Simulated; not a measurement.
# BP (P6_3mc): a series of runs

The runs below take BP through single point, equation of state, with LDA.

Everything below comes from runs of the program. Logs are shortened: lines on timing, memory, paths and dates and some standing lists are left out, and cuts for length are marked.

## 1. Starting point

It takes space group P6_3mc (No. 186, hexagonal). The conventional cell has a = 3.188 Å, b = 3.188 Å, c = 5.290 Å, α = 90.00°, β = 90.00°, γ = 120.00°. Around P (site symmetry 3m) lie 4 B at 1.96 to 1.98 Å. B (site symmetry 3m) is surrounded by 4 P at 1.96 to 1.98 Å.

Measurements of this composition are mostly on another form, of space group No. 216.

## 2. Single point, LDA, 10.94 Å³/atom (volume scaled by 0.94)

File input.yaml:

```yaml
crystal:
  lattice:
    - [3.1232297073, 0.0, 0.0]
    - [-1.5616148537, 2.7047962685, 0.0]
    - [0.0, 0.0, 5.1820825441]
  atoms:
    - { symbol: P, position: [0.3333333333, 0.6666666667, 0.37459266] }
    - { symbol: P, position: [0.6666666667, 0.3333333333, 0.87459266] }
    - { symbol: B, position: [0.3333333333, 0.6666666667, 0.00040734] }
    - { symbol: B, position: [0.6666666667, 0.3333333333, 0.50040734] }
hamiltonian:
  xc: lda
  pseudopotentials: { kind: paw }
kpoints:
  mp_grid: { grid: [10, 10, 5] }
scf:
  occupations: { method: fermi_dirac, width: 0.05 }
output:
  forces: true
  stress: true
  eigenvalues: true
```

Potentials or basis: built-in PAW.

On the command line:

```sh
> dft run input.yaml --threads 2 --pin off --max-ram 5632MiB --backend cpu --events-out ev --progress --plain --runs-dir out
```

The log of the run:

```text
Warning: RAYON_NUM_THREADS=2 ignored (pool sized by the plan → 2); use --threads N
Engine: dft, x86_64-unknown-linux-gnu
Pseudopotentials: kind: paw
Pseudopotential: P, paw, valence charge 5, recommended cutoff 420 eV (normal), P.paw
Pseudopotential: B, paw, valence charge 3, recommended cutoff 420 eV (normal), B.paw
Functional definition: SPW92
  exchange = slater_x
  correlation = pw_c
Crystal: 4 atoms, lattice volume = 43.777 Å³
Basis set: ecut = 420 eV, 869 PW (Γ)
Bands: 12, of which v1, the nominal top of the filled ones, is band 8 counted from 1 (7 counted from 0)
Symmetry: 12 space group operations
Space group: P63mc (ITA 186), of the structure as read, at distance tolerance 3.5e-5 Å
k-points: 42 of 500 (time reversal used)
Non-local potential: P, projectors of the file, l = 0: 2, l = 1: 2, l = 2: 2
Non-local potential: B, projectors of the file, l = 0: 2, l = 1: 2, l = 2: 1
PAW form: soft (Blöchl's): semilocal exchange-correlation on the pseudo side does not see the compensation charge
PAW frozen core: P, regenerated for the run's functional, and the local potential with it (the file was generated under x = pbe(κ = 0.804, μ = 0.2195149727645171), c = pbe(β = 0.06672455060314922))
PAW frozen core: B, regenerated for the run's functional, and the local potential with it (the file was generated under x = pbe(κ = 0.804, μ = 0.2195149727645171), c = pbe(β = 0.06672455060314922))
PAW one-centre angular grid: P, 110 points (default); XC on 64 Gauss nodes
PAW one-centre angular grid: B, 110 points (default); XC on 64 Gauss nodes
Initial density: superposition of atomic densities (neutral atoms: chi_scale 0, normalization atom), corrected by the library's trained network
Initial wavefunctions: pseudopotential atomic-orbital guess
Functional: x = slater, c = lda
SCF iter   1: F=—  HF=-1753.209174 eV  |F-HF|=—  |Δ(HF+E_count)|=         —  Δρ=5.26e-3  dr2=8.16e-3  ethr=1.77e-3  ⟨swp⟩=6.2  Hψ=3632  notcnv=0
preconditioner: auto → none  [insulator: Δε(μ)=0.795 eV  Ē_g=10.983 eV  σ=0.050 eV  W_gap=1.00  n_scr=2 (ndim 8)  ℏωp=22.4 eV  f_vac=0.000  D(μ)=0.00/eV (n_scr^D=0)  ε∞_Penn≈5.2]
SCF iter   2: F=—  HF=-1753.207779 eV  |F-HF|=—  |Δ(HF+E_count)|=   1.40e-3  Δρ=2.29e-3  dr2=1.14e-3  ethr=5.10e-5  ⟨swp⟩=2.3  Hψ=1194  notcnv=0
SCF iter   3: F=—  HF=-1753.207552 eV  |F-HF|=—  |Δ(HF+E_count)|=   2.27e-4  Δρ=9.40e-4  dr2=1.81e-4  ethr=7.12e-6  ⟨swp⟩=2.3  Hψ=799  notcnv=0
SCF iter   4: F=—  HF=-1753.207522 eV  |F-HF|=—  |Δ(HF+E_count)|=   2.93e-5  Δρ=6.00e-5  dr2=1.39e-6  ethr=1.13e-6  ⟨swp⟩=1.0  Hψ=504  notcnv=0
SCF iter   5: F=—  HF=-1753.207523 eV  |F-HF|=—  |Δ(HF+E_count)|=   1.13e-6  Δρ=1.34e-5  dr2=3.06e-8  ethr=8.72e-9  ⟨swp⟩=2.0  Hψ=839  notcnv=0
SCF iter   6: F=-1753.207523 eV  HF=-1753.207523 eV  |F-HF|=1.91e-9  |Δ(HF+E_count)|=   2.30e-9  Δρ=2.61e-6  dr2=2.80e-9  ethr=1.91e-10  ⟨swp⟩=2.9  Hψ=2285  notcnv=0
SCF 1 converged in 6 iterations: F = -1753.207523 eV  dr2 = 2.80e-9
SCF converged after 6 iterations
Free energy (F): -1753.207523 eV
Harris-Foulkes:  -1753.207523 eV  (|F-HF|=1.91e-9)
Internal energy: -1753.207519 eV  (E = F + TS)
E sigma→0 (E₀):  -1753.207521 eV
Entropy (-TS):   -0.000004 eV (-0.001 meV/atom)
Fermi energy:    10.668803 eV
--- Per-component energies (eV) ---
  E_band       = 51.923945
  E_kinetic    = 250.802199
  E_local      = -132.426947  (includes V_loc(G=0)·N_el)
  E_nonlocal   = 94.761506
  E_hartree    = 33.035596
  E_xc         = -191.113620
  E_vxc        = -204.042866  (∫ρ·V_xc dr)
  E_paw        = -1225.762492  (= ΣΔE_a)
  E_vpaw       = -23.241166  (= ΣTr[D̂ρ^β])
  E_aug_tail   = -0.000001  (compensation charges beyond the density's cutoff)
  E_ewald      = -582.830131
  E_core_change = 0.326372  (= ΣΔE_core)
  E_smearing   = -0.000004  (= −TS)
  E_closure    = 0.000000  (closes the sum)
  Σ components = -1753.207523   (vs F -1753.207523, Δ=0.00e0)
--- Forces (eV/Å), atoms counted from 1 ---
  atom   1  P      0.00000000    -0.00000000    -0.03261169
  atom   2  P     -0.00000000     0.00000000    -0.03261169
  atom   3  B     -0.00000000     0.00000000     0.03260484
  atom   4  B     -0.00000000     0.00000000     0.03260484
  max |Σ_I F_I| component: 1.37e-5 eV/Å
--- Stress (GPa, compression-positive) ---
        6.288615      -0.000000       0.000000
       -0.000000       6.288615       0.000000
        0.000000       0.000000       6.410365
  P = ⅓ Tr σ = 6.3292 GPa (63.292 kbar)
--- Band table (eV; the first three rows and the last of 42) ---
  k-point 0: bands = ["-6.0348", "-2.5595", "0.4578", "8.0739", "8.0739", "9.8205", "10.2953", "10.2953", "13.0467", "13.0467", "13.5432", "13.8241"]
  k-point 1: bands = ["-5.8493", "-3.2952", "1.5308", "8.2210", "8.2210", "8.4952", "9.9564", "9.9564", "13.3581", "13.3581", "13.9021", "14.0355"]
  k-point 2: bands = ["-5.2990", "-4.4116", "3.6373", "6.0821", "8.6445", "8.6445", "9.2785", "9.2785", "14.0607", "14.0607", "14.1000", "14.2671"]
  k-point 41: bands = ["-1.4563", "-1.0501", "1.3013", "1.6946", "3.2024", "3.9979", "6.8042", "7.2744", "13.5909", "13.6752", "14.3538", "16.2939"]
```

Run time: 1.8 s. Hardware: 2 threads of Intel Xeon at 2.70GHz, shared host; peak memory 0.34 GiB.

Results:

```yaml
Free_energy: -1753.2075 eV
Pressure: 6.3 GPa
Largest_force: 0.033 eV/Å
Band_gap_on_the_k_mesh: 0.80 eV, indirect (least direct gap 2.75 eV)
```

Caveat: odd divisions of the mesh miss points on the zone boundary, where band edges often lie, so the gap on the mesh can be too wide; the PAW data sets come from PBE, with cores solved anew for the run's functional, which leaves a small shift of forces and pressure.

## 3. Single point, LDA, 11.18 Å³/atom (volume scaled by 0.96)

input.yaml, as its differences from that of step 2:

```diff
@@ -2,5 +2,5 @@
   lattice:
-    - [3.1232297073, 0.0, 0.0]
-    - [-1.5616148537, 2.7047962685, 0.0]
-    - [0.0, 0.0, 5.1820825441]
+    - [3.1452250074, 0.0, 0.0]
+    - [-1.5726125038, 2.7238447571, 0.0]
+    - [0.0, 0.0, 5.2185772855]
   atoms:
@@ -21 +21,5 @@
   eigenvalues: true
+  write_density: true
+  write_potential: true
+  elf: true
+  volumetric_format: npy
```

Potentials or basis: built-in PAW.

On the command line:

```sh
> dft run input.yaml --threads 2 --pin off --max-ram 5632MiB --backend cpu --events-out ev --progress --plain --runs-dir out
```

Wall time 2.6 s (2 threads of Intel Xeon at 2.70GHz, shared host); peak memory 0.35 GiB.

It converged, with:

```yaml
Free_energy: -1753.2324 eV
Pressure: 2.3 GPa
Largest_force: 0.019 eV/Å
Band_gap_on_the_k_mesh: 0.89 eV, indirect (least direct gap 2.74 eV)
```

Caveat: odd divisions of the mesh miss points on the zone boundary, where band edges often lie, so the gap on the mesh can be too wide; the PAW data sets come from PBE, with cores solved anew for the run's functional, which leaves a small shift of forces and pressure.

## 4. Single point, LDA, 11.41 Å³/atom (volume scaled by 0.98)

input.yaml, as its differences from that of step 3:

```diff
@@ -2,5 +2,5 @@
   lattice:
-    - [3.1452250074, 0.0, 0.0]
-    - [-1.5726125038, 2.7238447571, 0.0]
-    - [0.0, 0.0, 5.2185772855]
+    - [3.1669168998, 0.0, 0.0]
+    - [-1.58345845, 2.742630487, 0.0]
+    - [0.0, 0.0, 5.254568611]
   atoms:
@@ -21,5 +21 @@
   eigenvalues: true
-  write_density: true
-  write_potential: true
-  elf: true
-  volumetric_format: npy
```

On the command line:

```sh
> dft run input.yaml --threads 2 --pin off --max-ram 5632MiB --backend cpu --events-out ev --progress --plain --runs-dir out
```

Run time: 1.9 s. Hardware: 2 threads of Intel Xeon at 2.70GHz, shared host; peak memory 0.34 GiB.

The run converged. Its results:

```
Free energy            : -1753.2349 eV
Pressure               : -1.4 GPa
Largest force          : 0.007 eV/Å
Band gap on the k mesh : 0.97 eV, indirect (least direct gap 2.73 eV)
```

Caveat: odd divisions of the mesh miss points on the zone boundary, where band edges often lie, so the gap on the mesh can be too wide; the PAW data sets come from PBE, with cores solved anew for the run's functional, which leaves a small shift of forces and pressure.

## 5. Single point, LDA, 11.64 Å³/atom

input.yaml, as its differences from that of step 4:

```diff
@@ -2,5 +2,5 @@
   lattice:
-    - [3.1669168998, 0.0, 0.0]
-    - [-1.58345845, 2.742630487, 0.0]
-    - [0.0, 0.0, 5.254568611]
+    - [3.1883156361, 0.0, 0.0]
+    - [-1.5941578181, 2.7611623362, 0.0]
+    - [0.0, 0.0, 5.29007353]
   atoms:
```

On the command line:

```sh
> dft run input.yaml --threads 2 --pin off --max-ram 5632MiB --backend cpu --events-out ev --progress --plain --runs-dir out
```

Run time: 1.6 s. Hardware: 2 threads of Intel Xeon at 2.70GHz, shared host; peak memory 0.34 GiB.

It converged, with:

```yaml
Free_energy: -1753.2170 eV
Pressure: -4.7 GPa
Largest_force: 0.005 eV/Å
Band_gap_on_the_k_mesh: 1.06 eV, indirect (least direct gap 2.72 eV)
```

Caveat: odd divisions of the mesh miss points on the zone boundary, where band edges often lie, so the gap on the mesh can be too wide; the PAW data sets come from PBE, with cores solved anew for the run's functional, which leaves a small shift of forces and pressure.

## 6. Single point, LDA, 11.88 Å³/atom (volume scaled by 1.02)

input.yaml, as its differences from that of step 5:

```diff
@@ -2,5 +2,5 @@
   lattice:
-    - [3.1883156361, 0.0, 0.0]
-    - [-1.5941578181, 2.7611623362, 0.0]
-    - [0.0, 0.0, 5.29007353]
+    - [3.2094309245, 0.0, 0.0]
+    - [-1.6047154623, 2.7794487124, 0.0]
+    - [0.0, 0.0, 5.3251081505]
   atoms:
```

Potentials or basis: built-in PAW.

On the command line:

```sh
> dft run input.yaml --threads 2 --pin off --max-ram 5632MiB --backend cpu --events-out ev --progress --plain --runs-dir out
```

It took 1.9 s on 2 threads of Intel Xeon at 2.70GHz, shared host; peak memory 0.34 GiB.

It converged, with:

```yaml
Free_energy: -1753.1806 eV
Pressure: -7.7 GPa
Largest_force: 0.016 eV/Å
Band_gap_on_the_k_mesh: 1.13 eV, indirect (least direct gap 2.71 eV)
```

Caveat: odd divisions of the mesh miss points on the zone boundary, where band edges often lie, so the gap on the mesh can be too wide; the PAW data sets come from PBE, with cores solved anew for the run's functional, which leaves a small shift of forces and pressure.

## 7. Single point, LDA, 12.11 Å³/atom (volume scaled by 1.04)

input.yaml, as its differences from that of step 6:

```diff
@@ -2,5 +2,5 @@
   lattice:
-    - [3.2094309245, 0.0, 0.0]
-    - [-1.6047154623, 2.7794487124, 0.0]
-    - [0.0, 0.0, 5.3251081505]
+    - [3.2302719691, 0.0, 0.0]
+    - [-1.6151359846, 2.7974975864, 0.0]
+    - [0.0, 0.0, 5.3596877438]
   atoms:
```

On the command line:

```sh
> dft run input.yaml --threads 2 --pin off --max-ram 5632MiB --backend cpu --events-out ev --progress --plain --runs-dir out
```

Wall time 1.9 s (2 threads of Intel Xeon at 2.70GHz, shared host); peak memory 0.34 GiB.

It converged, with:

| Item | Value |
| --- | --- |
| Free energy | -1753.1277 eV |
| Pressure | -10.5 GPa |
| Largest force | 0.027 eV/Å |
| Band gap on the k mesh | 1.17 eV, indirect (least direct gap 2.71 eV) |

Caveat: odd divisions of the mesh miss points on the zone boundary, where band edges often lie, so the gap on the mesh can be too wide; the PAW data sets come from PBE, with cores solved anew for the run's functional, which leaves a small shift of forces and pressure.

## 8. Single point, LDA, 12.34 Å³/atom (volume scaled by 1.06)

input.yaml, as its differences from that of step 7:

```diff
@@ -2,5 +2,5 @@
   lattice:
-    - [3.2302719691, 0.0, 0.0]
-    - [-1.6151359846, 2.7974975864, 0.0]
-    - [0.0, 0.0, 5.3596877438]
+    - [3.2508475045, 0.0, 0.0]
+    - [-1.6254237523, 2.8153165228, 0.0]
+    - [0.0, 0.0, 5.3938268027]
   atoms:
```

On the command line:

```sh
> dft run input.yaml --threads 2 --pin off --max-ram 5632MiB --backend cpu --events-out ev --progress --plain --runs-dir out
```

Wall time 2 s (2 threads of Intel Xeon at 2.70GHz, shared host); peak memory 0.35 GiB.

The run converged. Its results:

- Free energy: -1753.0596 eV
- Pressure: -12.9 GPa
- Largest force: 0.037 eV/Å
- Band gap on the k mesh: 1.20 eV, indirect (least direct gap 2.70 eV)

Caveat: odd divisions of the mesh miss points on the zone boundary, where band edges often lie, so the gap on the mesh can be too wide; the PAW data sets come from PBE, with cores solved anew for the run's functional, which leaves a small shift of forces and pressure.

## 9. Equation of state, LDA

Potentials or basis: built-in PAW.

This step only gathers the single runs of the series.

Results:

```
Equilibrium volume                        : 11.32 Å³/atom
Bulk modulus at fixed shape and positions : 177 GPa
Pressure derivative of the bulk modulus   : 3.8
```

Energy against volume, from the lowest point:
```
volume (Å³/atom)  energy (meV/atom)
          10.944               6.83
          11.177               0.61
          11.410               0.00
          11.643               4.47
          11.876              13.55
          12.108              26.79
          12.341              43.82
```

Caveat: the cell was scaled at fixed shape and fractional positions, which overstates the stiffness of a crystal with free parameters, most of all of layers and chains.
